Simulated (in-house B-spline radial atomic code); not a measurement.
# Es⁹⁸⁺: other nuclei and constants

Thought experiments on Es⁹⁸⁺: change the model or size of the nucleus and the speed of light, one thing at a time, and follow the levels.

Method: Dirac-Hartree-Fock, average of configuration, Fermi nucleus, basis-set limit. Code: in-house B-spline radial atomic code version 1.

### 1 The system

* element: einsteinium (Z = 99)
* charge: +98
* electrons: 1
* configuration: 1s1
* Hamiltonian: Dirac-Coulomb
* nucleus: Fermi, rms radius 5.850 fm

Input settings:

```ini
Z = 99
electrons = 1.0
configuration = 1s1
hamiltonian = dirac
method = hf
spin_polarised = False
nucleus = fermi
rms_radius = 5.850476623640732
mass_number = 252
atomic_mass = 252.082979173
speed_of_light = 137.035999084
```

The reference is known from an earlier run: -5779.655609 hartree (electron-nucleus part -14023.2418, recoil term 0.01257762) in all. Up to eight levels, counted from the top:

| orbital | occupation | energy (eV) | <r> (bohr) |
| --- | --- | --- | --- |
| 1s1/2 | 1 | -157272.4 | 0.01207 |

### 2 Gaussian nucleus

Settings: those of step 1 with these lines changed.

```diff
@@ -6,3 +6,3 @@
 spin_polarised = False
-nucleus = fermi
+nucleus = gauss
 rms_radius = 5.850476623640732
```

Main fields of the result record, rounded:

```text
status: converged
iterations: 2
energy [hartree]: {"total": -5779.80937302, "kinetic": 8245.11990838, "nuclear": -14024.9292814, "coulomb": 7.1054273576e-15}
qed [hartree]: {"self_energy": 17.71844, "uehling": -5.272105, "wichmann_kroll": 0.3029385}
recoil [hartree]: 0.01257795
total_with_corrections [hartree]: -5767.04751838
orbitals [hartree, bohr; first row names the columns]:
  - ["name", "occ", "eps", "<r>"]
  - ["1s1/2", 1.0, -5779.809373, 0.012074]
sum_r [bohr^k]: {"-1": 141.7738, "1": 0.01207447, "2": 0.0002067691}
energy_minus_base [hartree]: -0.1537636
energy_minus_base_with_corrections [hartree]: -0.158354482
```

It took 0.03 s on 1 thread, shared host.

energy_minus_base is the energy less that of the reference run.

### 3 Uniform sphere

Settings: those of step 2 with these lines changed.

```diff
@@ -6,3 +6,3 @@
 spin_polarised = False
-nucleus = gauss
+nucleus = sphere
 rms_radius = 5.850476623640732
```

Result record:

```text
status: converged
iterations: 2
energy [hartree]: {"total": -5779.62500448, "kinetic": 8243.28121636, "nuclear": -14022.9062208, "coulomb": -1.42108547152e-14}
qed [hartree]: {"self_energy": 17.71844, "uehling": -5.265698, "wichmann_kroll": 0.3028396}
recoil [hartree]: 0.01257755
total_with_corrections [hartree]: -5766.85684237
orbitals [hartree, bohr; first row names the columns]:
  - ["name", "occ", "eps", "<r>"]
  - ["1s1/2", 1.0, -5779.6250045, 0.012075]
sum_r [bohr^k]: {"-1": 141.7524, "1": 0.01207497, "2": 0.0002067837}
energy_minus_base [hartree]: 0.0306049341
energy_minus_base_with_corrections [hartree]: 0.0323215296
```

Run time: 0.03 s. Hardware: 1 thread, shared host.

### 4 Nearly point-like nucleus (rms radius 0.01 fm)

Settings: those of step 3 with these lines changed.

```diff
@@ -6,4 +6,4 @@
 spin_polarised = False
-nucleus = sphere
-rms_radius = 5.850476623640732
+nucleus = gauss
+rms_radius = 0.01
 mass_number = 252
```

Result record:

```text
status: converged
iterations: 2
energy [hartree]: {"total": -5794.48309709, "kinetic": 8380.32373914, "nuclear": -14174.8068362, "coulomb": -7.1054273576e-15}
qed [hartree]: {"self_energy": 17.71844, "uehling": -5.662111, "wichmann_kroll": 0.3102524}
recoil [hartree]: 0.01260988
total_with_corrections [hartree]: -5782.10390262
orbitals [hartree, bohr; first row names the columns]:
  - ["name", "occ", "eps", "<r>"]
  - ["1s1/2", 1.0, -5794.4830971, 0.012035]
sum_r [bohr^k]: {"-1": 143.1799, "1": 0.01203471, "2": 0.0002056156}
energy_minus_base [hartree]: -14.8274877
energy_minus_base_with_corrections [hartree]: -15.2147387
```

It took 0.07 s on 1 thread, shared host.

### 5 Rms radius × 0.98

Settings: those of step 4 with these lines changed.

```diff
@@ -6,4 +6,4 @@
 spin_polarised = False
-nucleus = gauss
-rms_radius = 0.01
+nucleus = fermi
+rms_radius = 5.7335
 mass_number = 252
```

Result record:

```text
status: converged
iterations: 2
energy [hartree]: {"total": -5780.05721477, "kinetic": 8246.83433384, "nuclear": -14026.8915486, "coulomb": -7.1054273576e-15}
qed [hartree]: {"self_energy": 17.71844, "uehling": -5.275167, "wichmann_kroll": 0.3030336}
recoil [hartree]: 0.01257849
total_with_corrections [hartree]: -5767.29832682
orbitals [hartree, bohr; first row names the columns]:
  - ["name", "occ", "eps", "<r>"]
  - ["1s1/2", 1.0, -5780.0572148, 0.012074]
sum_r [bohr^k]: {"-1": 141.79, "1": 0.0120738, "2": 0.0002067497}
energy_minus_base [hartree]: -0.401605353
energy_minus_base_with_corrections [hartree]: -0.409162921
```

It took 0.03 s on 1 thread, shared host.

### 6 Rms radius × 1.02

Settings: those of step 5 with these lines changed.

```diff
@@ -7,3 +7,3 @@
 nucleus = fermi
-rms_radius = 5.7335
+rms_radius = 5.9675
 mass_number = 252
```

Result record:

```text
status: converged
iterations: 2
energy [hartree]: {"total": -5779.25116263, "kinetic": 8240.32828489, "nuclear": -14019.5794475, "coulomb": 7.1054273576e-15}
qed [hartree]: {"self_energy": 17.71844, "uehling": -5.259711, "wichmann_kroll": 0.3026779}
recoil [hartree]: 0.01257674
total_with_corrections [hartree]: -5766.4771761
orbitals [hartree, bohr; first row names the columns]:
  - ["name", "occ", "eps", "<r>"]
  - ["1s1/2", 1.0, -5779.2511626, 0.012076]
sum_r [bohr^k]: {"-1": 141.7219, "1": 0.01207598, "2": 0.0002068131}
energy_minus_base [hartree]: 0.404446784
energy_minus_base_with_corrections [hartree]: 0.411987797
```

Wall time 0.03 s (1 thread, shared host).

### 7 Speed of light × 0.9

Input settings:

```ini
Z = 99
electrons = 1.0
configuration = 1s1
hamiltonian = dirac
method = hf
spin_polarised = False
nucleus = fermi
rms_radius = 5.850476623640732
mass_number = 252
atomic_mass = 252.082979173
speed_of_light = 123.3323991756
```

Result record:

```text
status: converged
iterations: 2
energy [hartree]: {"total": -6104.97772627, "kinetic": 9895.39200936, "nuclear": -16000.3697356, "coulomb": -1.42108547152e-14}
orbitals [hartree, bohr; first row names the columns]:
  - ["name", "occ", "eps", "<r>"]
  - ["1s1/2", 1.0, -6104.9777263, 0.011162]
sum_r [bohr^k]: {"-1": 161.8363, "1": 0.01116171, "2": 0.0001809249}
energy_minus_base [hartree]: -325.322117
```

Run time: 0.02 s. Hardware: 1 thread, shared host.

### 8 The shifts

All values are changes from the reference run; energy changes under 1e-04 eV count as noise.

| change | Δ total energy (eV) | Δ 1s1/2 level (eV) |
| --- | --- | --- |
| Gaussian nucleus | -4.184 | -4.184 |
| uniform sphere | +0.8328 | +0.8328 |
| nearly point-like nucleus (rms radius 0.01 fm) | -403.5 | -403.5 |
| rms radius × 0.98 | -10.93 | -10.93 |
| rms radius × 1.02 | +11.01 | +11.01 |
| speed of light × 0.9 | -8852 | -8852 |

What this shows: The largest shift, -8852 eV, belongs to the run "speed of light × 0.9". A radius 2 % larger raises the energy by 11.0 eV, and one 2 % smaller lowers it by 10.9 eV. At a fixed rms radius the shape of the nuclear charge matters less than that: at most 4.2 eV.
